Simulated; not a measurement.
# TiNi: densities and their differences, part 2 of 4

For TiNi at its listed geometry, this session asks how the density differs from that of free atoms, which states sit where, how the functional moves the density, how the density follows a moved atom, how expansion changes the bonding charge and where a hole goes.

DFT PBE, scalar-relativistic, plane waves, PAW.

**5. The same cell with LDA**

The input, input.yaml:

```yaml
crystal:
  lattice:
    - [2.8837, 0.0, 0.0]
    - [0.0, 4.1062, 0.0]
    - [-0.6445746915, 0.0, 4.6226773873]
  atoms:
    - { symbol: Ti, position: [0.4113, 0.75, 0.7184] }
    - { symbol: Ti, position: [0.5887, 0.25, 0.2816] }
    - { symbol: Ni, position: [0.9613, 0.25, 0.8252] }
    - { symbol: Ni, position: [0.0387, 0.75, 0.1748] }
magnetization:
  spin_polarized: true
basis:
  ecutwfc: 420
  fft_grid_basis: typed
kpoints:
  mp_grid: { grid: [12, 8, 8] }
hamiltonian:
  xc: lda
  pseudopotentials: { kind: paw }
scf:
  occupations: { method: gaussian, width: 0.05 }
output:
  forces: true
  stress: true
  eigenvalues: true
  bader: true
  write_density: true
  volumetric_format: npy
  populations: true
```

Command:

```console
> dft run input.yaml --threads 2 --pin off --max-ram 4096MiB --backend cpu --events-out ev --progress --plain --runs-dir out
```

Log:

```text
Warning: RAYON_NUM_THREADS=2 ignored (pool sized by the plan → 2); use --threads N
band count auto-derived: 38 (N_el = 60.0; filled up to band 30; 36 by the electrons, moments and atoms)
Engine: dft, aarch64-unknown-linux-gnu
Pseudopotentials: kind: paw
Pseudopotential: Ti, paw, valence charge 12, recommended cutoff 420 eV (normal), Ti.paw
Pseudopotential: Ni, paw, valence charge 18, recommended cutoff 420 eV (normal), Ni.paw
Functional definition: SPW92
  exchange = slater_x
  correlation = pw_c
Crystal: 4 atoms, lattice volume = 54.737 Å³
Basis set: ecut = 420 eV, 1059 PW (Γ)
Bands: 38, of which v1, the nominal top of the filled ones, is band 30 counted from 1 (29 counted from 0)
Symmetry: 4 space group operations
Space group: P21/m (ITA 11), of the structure as read, at distance tolerance 3.8e-5 Å
k-points: 250 of 768
Non-local potential: Ti, projectors of the file, l = 0: 3, l = 1: 2, l = 2: 3, l = 3: 1
Non-local potential: Ni, projectors of the file, l = 0: 3, l = 1: 2, l = 2: 3, l = 3: 1
PAW form: soft (Blöchl's): semilocal exchange-correlation on the pseudo side does not see the compensation charge
PAW frozen core: Ti, regenerated for the run's functional, and the local potential with it (the file was generated under x = pbe(κ = 0.804, μ = 0.2195149727645171), c = pbe(β = 0.06672455060314922))
PAW frozen core: Ni, regenerated for the run's functional, and the local potential with it (the file was generated under x = pbe(κ = 0.804, μ = 0.2195149727645171), c = pbe(β = 0.06672455060314922))
PAW one-centre angular grid: Ti, 590 points (default); XC on 64 Gauss nodes
PAW one-centre angular grid: Ni, 590 points (default); XC on 64 Gauss nodes
Initial density: superposition of atomic densities (chi_scale 0.1, normalization cell, long waves kept (reshape's long-wave potential 0.00 eV rms))
Initial wavefunctions: pseudopotential atomic-orbital guess
Functional: x = slater, c = lda
SCF iter   1: F=—  HF=-16449.577998 eV  |F-HF|=—  |Δ(HF+E_count)|=         —  Δρ=3.36e-2 (↑3.36e-2 ↓3.36e-2)  dr2=2.14e0  dr2_m=0.00e0  M=0.000 μB ∫|m|=0.000 μB  β_m=0.30  ethr=3.10e-3  ⟨swp⟩=4.0  Hψ=29382  notcnv=0
preconditioner: auto → Kerker (q_TF=auto, 2.770 Å⁻¹)  [metal: Δε(μ)=0.009 eV  Ē_g=4.447 eV  σ=0.050 eV  W_gap=0.11  n_scr=20 (ndim 8)  ℏωp=26.6 eV  f_vac=0.000  D(μ)=2.49/eV (n_scr^D=24)]
spin=Collinear: Kerker preconditioning applied to the charge; magnetization (m = ρ↑ − ρ↓) channel mixes plain (no charge-response kernel on spin).
SCF iter   2: F=—  HF=-16449.159395 eV  |F-HF|=—  |Δ(HF+E_count)|=   4.19e-1  Δρ=2.09e-2 (↑2.09e-2 ↓2.09e-2)  dr2=1.40e0  dr2_m=0.00e0  M=0.000 μB ∫|m|=0.000 μB  β_m=0.40  ethr=3.10e-3  ⟨swp⟩=2.8  Hψ=15869  notcnv=0  defer=607
SCF iter   3: F=—  HF=-16443.556762 eV  |F-HF|=—  |Δ(HF+E_count)|=    5.60e0  Δρ=1.89e-1 (↑1.22e-1 ↓1.89e-1)  dr2=9.76e0  dr2_m=1.05e1  M=6.788 μB ∫|m|=6.788 μB  ethr=2.33e-3  ⟨swp⟩=2.2  Hψ=12644  notcnv=0  defer=607
Mixer restart at iter 3: flushing history
SCF iter   4: F=—  HF=-16447.740486 eV  |F-HF|=—  |Δ(HF+E_count)|=         —  Δρ=1.03e-1 (↑1.03e-1 ↓6.96e-2)  dr2=1.29e0  dr2_m=3.48e0  M=2.600 μB ∫|m|=2.602 μB  β_m=0.40  ethr=2.33e-3  ⟨swp⟩=3.4  Hψ=31962  notcnv=0  defer=115
SCF iter   5: F=—  HF=-16448.518141 eV  |F-HF|=—  |Δ(HF+E_count)|=   7.78e-1  Δρ=1.17e-1 (↑5.43e-2 ↓1.17e-1)  dr2=4.39e0  dr2_m=3.01e0  M=1.689 μB ∫|m|=1.689 μB  β_m=0.64  ethr=2.15e-3  ⟨swp⟩=2.4  Hψ=31369  notcnv=0  defer=875
SCF iter   6: F=—  HF=-16452.277156 eV  |F-HF|=—  |Δ(HF+E_count)|=    3.76e0  Δρ=2.07e-1 (↑2.07e-1 ↓1.87e-1)  dr2=7.04e1  dr2_m=2.67e-1  M=1.508 μB ∫|m|=1.515 μB  β_m=0.08  ethr=2.15e-3  ⟨swp⟩=4.5  Hψ=45978  notcnv=0  defer=1156  recentre
SCF iter   7: F=—  HF=-16448.499683 eV  |F-HF|=—  |Δ(HF+E_count)|=    3.78e0  Δρ=6.21e-2 (↑5.15e-2 ↓6.21e-2)  dr2=3.22e-1  dr2_m=1.57e0  M=1.409 μB ∫|m|=1.410 μB  β_m=0.29  ethr=2.15e-3  ⟨swp⟩=3.0  Hψ=43411  notcnv=0  defer=1068
SCF iter   8: F=—  HF=-16448.950589 eV  |F-HF|=—  |Δ(HF+E_count)|=   4.51e-1  Δρ=1.44e-2 (↑1.44e-2 ↓7.54e-3)  dr2=1.35e-1  dr2_m=4.02e-2  M=-0.083 μB ∫|m|=0.132 μB  β_m=0.40  ethr=5.37e-4  ⟨swp⟩=2.1  Hψ=30620  notcnv=0  defer=1117
SCF iter   9: F=—  HF=-16448.949119 eV  |F-HF|=—  |Δ(HF+E_count)|=   1.47e-3  Δρ=8.36e-3 (↑8.36e-3 ↓8.21e-3)  dr2=1.16e-1  dr2_m=1.19e-2  M=0.094 μB ∫|m|=0.109 μB  β_m=0.64  ethr=2.24e-4  ⟨swp⟩=2.1  Hψ=20826  notcnv=0  defer=1114
SCF iter  10: F=—  HF=-16448.949288 eV  |F-HF|=—  |Δ(HF+E_count)|=   1.69e-4  Δρ=5.97e-3 (↑5.32e-3 ↓5.97e-3)  dr2=6.17e-2  dr2_m=1.82e-4  M=-0.015 μB ∫|m|=0.015 μB  β_m=0.72  ethr=1.93e-4  ⟨swp⟩=2.1  Hψ=26237  notcnv=0  defer=1114
Mixer restart at iter 10: flushing history
SCF iter  11: F=—  HF=-16448.946155 eV  |F-HF|=—  |Δ(HF+E_count)|=         —  Δρ=2.43e-3 (↑2.43e-3 ↓2.43e-3)  dr2=1.16e-2  dr2_m=0.00e0  M=0.000 μB ∫|m|=0.000 μB  β_m=0.72  ethr=1.03e-4  ⟨swp⟩=3.4  Hψ=17410  notcnv=0  defer=385
SCF iter  12: F=—  HF=-16448.955263 eV  |F-HF|=—  |Δ(HF+E_count)|=   9.11e-3  Δρ=8.74e-3 (↑8.74e-3 ↓8.74e-3)  dr2=1.36e-1  dr2_m=0.00e0  M=0.000 μB ∫|m|=0.000 μB  β_m=0.44  ethr=1.93e-5  ⟨swp⟩=2.2  Hψ=18932  notcnv=0  defer=512  recentre
SCF iter  13: F=—  HF=-16448.945664 eV  |F-HF|=—  |Δ(HF+E_count)|=   9.60e-3  Δρ=1.41e-3 (↑1.41e-3 ↓1.41e-3)  dr2=3.69e-3  dr2_m=0.00e0  M=0.000 μB ∫|m|=0.000 μB  β_m=0.39  ethr=1.93e-5  ⟨swp⟩=2.2  Hψ=17392  notcnv=0  defer=512
SCF iter  14: F=—  HF=-16448.945437 eV  |F-HF|=—  |Δ(HF+E_count)|=   2.27e-4  Δρ=2.13e-4 (↑2.13e-4 ↓2.13e-4)  dr2=7.82e-5  dr2_m=0.00e0  M=0.000 μB ∫|m|=0.000 μB  β_m=0.54  ethr=6.15e-6  ⟨swp⟩=1.1  Hψ=9028  notcnv=0  defer=512
SCF iter  15: F=—  HF=-16448.945427 eV  |F-HF|=—  |Δ(HF+E_count)|=   9.85e-6  Δρ=3.65e-5 (↑3.65e-5 ↓3.65e-5)  dr2=2.76e-6  dr2_m=0.00e0  M=0.000 μB ∫|m|=0.000 μB  β_m=0.77  ethr=1.30e-7  ⟨swp⟩=1.5  Hψ=9295  notcnv=0  defer=512
SCF iter  16: F=—  HF=-16448.945427 eV  |F-HF|=—  |Δ(HF+E_count)|=   1.73e-8  Δρ=1.92e-5 (↑1.92e-5 ↓1.92e-5)  dr2=9.18e-7  dr2_m=0.00e0  M=0.000 μB ∫|m|=0.000 μB  β_m=0.78  ethr=4.59e-9  ⟨swp⟩=1.1  Hψ=9003  notcnv=0  defer=512
SCF iter  17: F=—  HF=-16448.945427 eV  |F-HF|=—  |Δ(HF+E_count)|=   7.16e-8  Δρ=1.00e-5 (↑1.00e-5 ↓1.00e-5)  dr2=1.73e-7  dr2_m=0.00e0  M=0.000 μB ∫|m|=0.000 μB  β_m=0.89  ethr=1.53e-9  ⟨swp⟩=2.0  Hψ=10736  notcnv=0  defer=512
SCF iter  18: F=-16448.945427 eV  HF=-16448.945427 eV  |F-HF|=6.26e-9  |Δ(HF+E_count)|=   6.37e-9  Δρ=2.32e-6 (↑2.32e-6 ↓2.32e-6)  dr2=8.84e-9  dr2_m=0.00e0  M=0.000 μB ∫|m|=0.000 μB  ethr=1.67e-10  ⟨swp⟩=6.4  Hψ=29799  notcnv=0
SCF 1 converged in 18 iterations: F = -16448.945427 eV  dr2 = 8.84e-9
SCF converged after 18 iterations
Magnetization: 0.0000 μB (30.0000 up, 30.0000 down)
Absolute magnetization: 0.0000 μB (∫|ρ↑−ρ↓|)
Spin contamination: 0.0000 ħ² per cell (⟨S²⟩ above its minimum at these occupations)
Per-site moments (μB) at R_I (Å): [(0.0, 1.037371308434518), (0.0, 1.037371308434518), (0.0, 1.037371308434518), (0.0, 1.037371308434518)]
Free energy (F): -16448.945427 eV
Harris-Foulkes:  -16448.945427 eV  (|F-HF|=6.26e-9)
Internal energy: -16448.941147 eV  (E = F + TS)
E sigma→0 (E₀):  -16448.943287 eV
Entropy (-TS):   -0.004280 eV (-1.070 meV/atom)
Fermi energy:    15.503874 eV
--- Per-component energies (eV) ---
  E_band       = -933.886271
  E_kinetic    = 1112.314360
  E_local      = -9496.685885  (includes V_loc(G=0)·N_el)
  E_nonlocal   = 1293.245139
  E_hartree    = 4004.097813
  E_xc         = -364.234623
  E_vxc        = -464.551777  (∫ρ·V_xc dr)
  E_paw        = -5119.384086  (= ΣΔE_a)
  E_vpaw       = -1386.412576  (= ΣTr[D̂ρ^β])
  E_aug_tail   = 0.001058  (compensation charges beyond the density's cutoff)
  E_ewald      = -7879.815065
  E_core_change = 1.520142  (= ΣΔE_core)
  E_smearing   = -0.004280  (= −TS)
  E_closure    = 0.000000  (closes the sum)
  Σ components = -16448.945427   (vs F -16448.945427, Δ=0.00e0)
--- Forces (eV/Å), atoms counted from 1 ---
  atom   1  Ti     0.00511066     0.00000000     0.10812370
  atom   2  Ti    -0.00511066     0.00000000    -0.10812370
  atom   3  Ni    -0.09186202     0.00000000     0.18314669
  atom   4  Ni     0.09186202     0.00000000    -0.18314669
  max |Σ_I F_I| component: 1.39e-17 eV/Å
--- Stress (GPa, compression-positive) ---
       -9.571069       0.000000      -0.802374
        0.000000     -13.189528       0.000000
       -0.802374       0.000000     -11.107871
  P = ⅓ Tr σ = -11.2895 GPa (-112.895 kbar)
--- Band table (eV; the first three rows and the last of 500) ---
  k-point 0 ↑: bands = ["-87.1893", "-87.1832", "-48.0792", "-48.0381", "-48.0103", "-47.9877", "-47.9472", "-47.9415", "-40.9811", "-40.9379", "-17.6141", "-17.5832", "-17.4505", "-17.3992", "-17.3390", "-17.3353", "7.9112", "11.3871", "11.7449", "11.8317", "11.9539", "13.0322", "13.3467", "13.3800", "13.6105", "13.8651", "13.9643", "14.1087", "15.1482", "15.6683", "15.7857", "15.8770", "16.7781", "17.6046", "17.6193", "17.8335", "17.9686", "18.2369"]
  k-point 1 ↑: bands = ["-87.1893", "-87.1832", "-48.0791", "-48.0382", "-48.0103", "-47.9879", "-47.9472", "-47.9415", "-40.9798", "-40.9389", "-17.6101", "-17.5780", "-17.4546", "-17.4063", "-17.3409", "-17.3336", "8.0350", "11.3920", "11.7049", "11.8857", "11.9523", "13.0299", "13.2767", "13.4073", "13.6113", "13.8222", "13.8920", "14.0608", "15.0584", "15.6541", "15.7939", "15.8629", "16.5132", "17.5836", "17.6663", "17.9474", "17.9866", "18.0655"]
  k-point 2 ↑: bands = ["-87.1893", "-87.1832", "-48.0790", "-48.0382", "-48.0101", "-47.9883", "-47.9472", "-47.9415", "-40.9764", "-40.9416", "-17.5995", "-17.5628", "-17.4656", "-17.4260", "-17.3429", "-17.3319", "8.3937", "11.1653", "11.7551", "11.9639", "12.0377", "13.0240", "13.0817", "13.4238", "13.6122", "13.6875", "13.7773", "13.9560", "14.9183", "15.6403", "15.8040", "15.8170", "16.2009", "17.4435", "17.5832", "17.7669", "17.9816", "18.1042"]
  k-point 249 ↓: bands = ["-87.1849", "-87.1849", "-48.0623", "-48.0623", "-47.9927", "-47.9927", "-47.9654", "-47.9654", "-40.9119", "-40.9119", "-17.7358", "-17.7358", "-17.5591", "-17.5591", "-17.3765", "-17.3765", "11.3387", "11.3387", "11.7999", "11.7999", "12.7882", "12.7882", "12.9302", "12.9302", "14.0327", "14.0327", "14.8443", "14.8443", "15.7016", "15.7016", "15.9930", "15.9930", "16.2731", "16.2731", "17.7945", "17.7945", "18.5285", "18.5285"]
--- Löwdin populations: 4 sites ---
  site symbol       q [e]    m [muB]
     0     Ti     11.8585     0.0000
     1     Ti     11.8585     0.0000
     2     Ni     17.7927     0.0000
     3     Ni     17.7927     0.0000
  spilling = 0.011624 (of n_electrons = 60.000000)
--- Bader charges: 4 sites ---
  site symbol  charge [e]  shift [e]    m [muB]
     0     Ti      1.1334     0.0040     0.0000
     1     Ti      1.1334     0.0040     0.0000
     2     Ni     -1.1333     0.0040     0.0000
     3     Ni     -1.1334     0.0040     0.0000
  estimated error of the sums over rays = 7.0e-4 e
```

Run time: 1.8 min. Hardware: 2 threads of Arm Neoverse N1, shared host; peak memory 0.95 GiB.

Density with LDA less that of the base run, valid outside the PAW spheres.

The difference in a lattice plane of the grid's cell (edges 2.88 and 4.67 Å, at 0.250 of the third edge), which holds Ti and Ni.

Values in 10⁻³ e/Å³, 12 rows by 8 columns:
```
-10.93   3.27   5.72  -0.89  -3.43   1.10   6.89  -1.09
-69.50   3.83   7.27  -0.66  -2.81   4.66  11.62 -38.63
-19.66   8.17   5.63  -2.08  -2.81   4.30   8.05 -16.15
  7.08   5.60   0.05  -3.86  -3.70   0.59   5.64   6.97
  1.38  -1.32  -3.46  -3.86  -3.09  -1.45   0.85   2.08
 -1.99  -3.12  -2.84   0.29   3.83   4.84   4.09   1.31
  1.24  -1.84   1.91   7.10  -1.24  -8.30  -1.70   7.06
  3.74   0.02   7.03   2.58 -13.71 -14.20  -9.85   9.55
  1.44  -0.57   7.93   0.89 -13.37 -14.61  -6.36   8.90
 -3.19  -3.01   4.47   3.17 -13.19  -9.52   3.91   3.84
 -1.94  -2.06   0.33   4.40   4.66   5.46   3.56  -0.74
  5.89   5.36   2.09  -1.03  -1.16  -0.71   1.98   4.94
```
Columns run along the first of these edges and rows up along the second, over one cell in 8 and 12 even steps from the bottom left corner. Atoms in the plane (fractional): Ti at (0.59, 0.28), Ni at (0.96, 0.83).

**What differs between the two levels of theory?**

Bader charges are Ti +1.21 and Ni −1.21 e with PBE and Ti +1.13 and Ni −1.13 e with LDA.

**6. Moving Ti1 by 0.05 Å**

The shift is (0.000, 0.050, 0.000) Å; all periodic copies of the atom move with it.

The input, input.yaml:

```yaml
crystal:
  lattice:
    - [2.8837, 0.0, 0.0]
    - [0.0, 4.1062, 0.0]
    - [-0.6445746915, 0.0, 4.6226773873]
  atoms:
    - { symbol: Ti, position: [0.4113, 0.7621767084, 0.7184] }
    - { symbol: Ti, position: [0.5887, 0.25, 0.2816] }
    - { symbol: Ni, position: [0.9613, 0.25, 0.8252] }
    - { symbol: Ni, position: [0.0387, 0.75, 0.1748] }
magnetization:
  spin_polarized: true
basis:
  ecutwfc: 420
  fft_grid_basis: typed
kpoints:
  mp_grid: { grid: [12, 8, 8] }
hamiltonian:
  xc: pbe
  pseudopotentials: { kind: paw }
scf:
  occupations: { method: gaussian, width: 0.05 }
output:
  forces: true
  stress: true
  eigenvalues: true
  bader: true
  write_density: true
  volumetric_format: npy
  populations: true
```

Command:

```console
> dft run input.yaml --threads 2 --pin off --max-ram 4096MiB --backend cpu --events-out ev --progress --plain --runs-dir out
```

Log (excerpt; [...] marks lines left out):

```text
Warning: RAYON_NUM_THREADS=2 ignored (pool sized by the plan → 2); use --threads N
band count auto-derived: 38 (N_el = 60.0; filled up to band 30; 36 by the electrons, moments and atoms)
[...]
[... 4 set-up lines as earlier in the session ...]
[...]
Crystal: 4 atoms, lattice volume = 54.737 Å³
[...]
--- Löwdin populations: 4 sites ---
  site symbol       q [e]    m [muB]
     0     Ti     11.8539     0.0000
     1     Ti     11.8538     0.0000
     2     Ni     17.7849     0.0000
     3     Ni     17.7854     0.0000
  spilling = 0.012032 (of n_electrons = 60.000000)
--- Bader charges: 4 sites ---
  site symbol  charge [e]  shift [e]    m [muB]
     0     Ti      1.2100     0.0042     0.0000
     1     Ti      1.2104     0.0042     0.0000
     2     Ni     -1.2104     0.0042     0.0000
     3     Ni     -1.2100     0.0042     0.0000
  estimated error of the sums over rays = 7.4e-4 e
```

Wall time 3.7 min (2 threads of Arm Neoverse N1, shared host); peak memory 1.3 GiB.

Change of the density less the rigid motion of the neutral atom's own density.

About 0.05 e is rearranged in the cell. The largest gain outside the cores, 0.01 e/Å³, lies at the edge of the Ti core regions, and the largest loss, 0.009 e/Å³, at the edge of the Ni core regions.

The force on it changes by 0.32 eV/Å along the move, against it: a stiffness of about 6.3 eV/Å² for this sublattice shift.

(Part 2 of 4 ends here.)
